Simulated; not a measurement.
# Ga2S3: the cost of one run

Program: an electronic-structure code. Level of theory: DFT PBE, scalar-relativistic, plane waves, PAW. These are calculated values, not measurements.

1 further run of the same task is left out (set aside as unsound or not needed).

## Step 1: The structure to begin with

It takes space group Cc (No. 9, monoclinic). The conventional cell has a = 11.437 Å, b = 6.549 Å, c = 7.126 Å, α = 90.00°, β = 121.10°, γ = 90.00°. Around Ga (site symmetry 1) lie 4 S at 2.22 to 2.36 Å. Ga (site symmetry 1) is surrounded by 4 S at 2.23 to 2.36 Å. S (site symmetry 1) is surrounded by 2 Ga at 2.22 to 2.23 Å. S (site symmetry 1) has 3 Ga at 2.34 to 2.35 Å as nearest neighbours. S (site symmetry 1) is surrounded by 3 Ga at 2.34 to 2.36 Å.

Structure file:

```
Ga S
1.0
     5.71838   -3.27475    0.02856
     5.71838    3.27475    0.02856
    -3.71092    0.00000    6.08336
Ga S
4 6
Direct
  0.63899 0.44347 0.12669
  0.44347 0.63899 0.62669
  0.26552 0.13591 0.11649
  0.13591 0.26552 0.61649
  0.90834 0.09175 0.97945
  0.09175 0.90834 0.47945
  0.42388 0.25181 0.49994
  0.25181 0.42388 0.99994
  0.58058 0.75833 0.01025
  0.75833 0.58058 0.51025
```

This cell was relaxed beforehand with the same method: volume 22.85 Å³/atom, gap on the mesh 1.68 eV.

## Step 2: Electronic structure at the relaxed geometry

Input file input.yaml:

```yaml
crystal:
  lattice:
    - [5.7183826344, -3.2747478652, 0.0285630321]
    - [5.7183826344, 3.2747478652, 0.0285630321]
    - [-3.7109156732, 0.0, 6.083359675]
  atoms:
    - { symbol: Ga, position: [0.6389868053, 0.4434702013, 0.1266873621] }
    - { symbol: Ga, position: [0.4434702013, 0.6389868053, 0.6266873621] }
    - { symbol: Ga, position: [0.2655150879, 0.1359072572, 0.1164869173] }
    - { symbol: Ga, position: [0.1359072572, 0.2655150879, 0.6164869173] }
    - { symbol: S, position: [0.9083428536, 0.0917528564, 0.9794522501] }
    - { symbol: S, position: [0.0917528564, 0.9083428536, 0.4794522501] }
    - { symbol: S, position: [0.423881108, 0.2518059241, 0.4999364386] }
    - { symbol: S, position: [0.2518059241, 0.423881108, 0.9999364386] }
    - { symbol: S, position: [0.580583272, 0.758334634, 0.0102470318] }
    - { symbol: S, position: [0.758334634, 0.580583272, 0.5102470318] }
basis:
  ecutwfc: 420
kpoints:
  mp_grid: { grid: [6, 6, 6] }
  band_path:
    path:
      - [[0.0, 0.0, 0.0], [-0.36181415, 0.36181415, 0.0]]
      - [[-0.63818585, -0.36181415, 0.0], [-0.5, -0.5, 0.0], [0.0, 0.0, 0.0], [-0.5, -0.5, 0.5], [-0.73087595, -0.26912405, 0.5]]
      - [[-0.26912405, 0.26912405, 0.5], [0.0, 0.0, 0.5], [0.0, 0.0, 0.0]]
      - [[-0.5, 0.0, 0.5], [0.0, 0.0, 0.0], [-0.5, 0.0, 0.0]]
    npoints: 14
hamiltonian:
  xc: pbe
scf:
  occupations: { method: gaussian, width: 0.02 }
  n_extra_bands: 25
output:
  forces: true
  stress: true
  eigenvalues: true
  populations: true
  dos: { projected: true, de: 0.02, nscf_kmesh: { grid: [9, 9, 9] } }
  bader: true
  write_density: true
  write_potential: true
  elf: true
  volumetric_format: npy
```

On the command line:

```bash
> dft run input.yaml --threads 8 --pin off --max-ram 22528MiB --backend cpu --events-out ev --progress --plain --runs-dir out
```

What time and memory should one allow on 8 threads of AMD EPYC (Zen 3), shared host?

About 2.4 min, with a peak of 2.5 GiB.
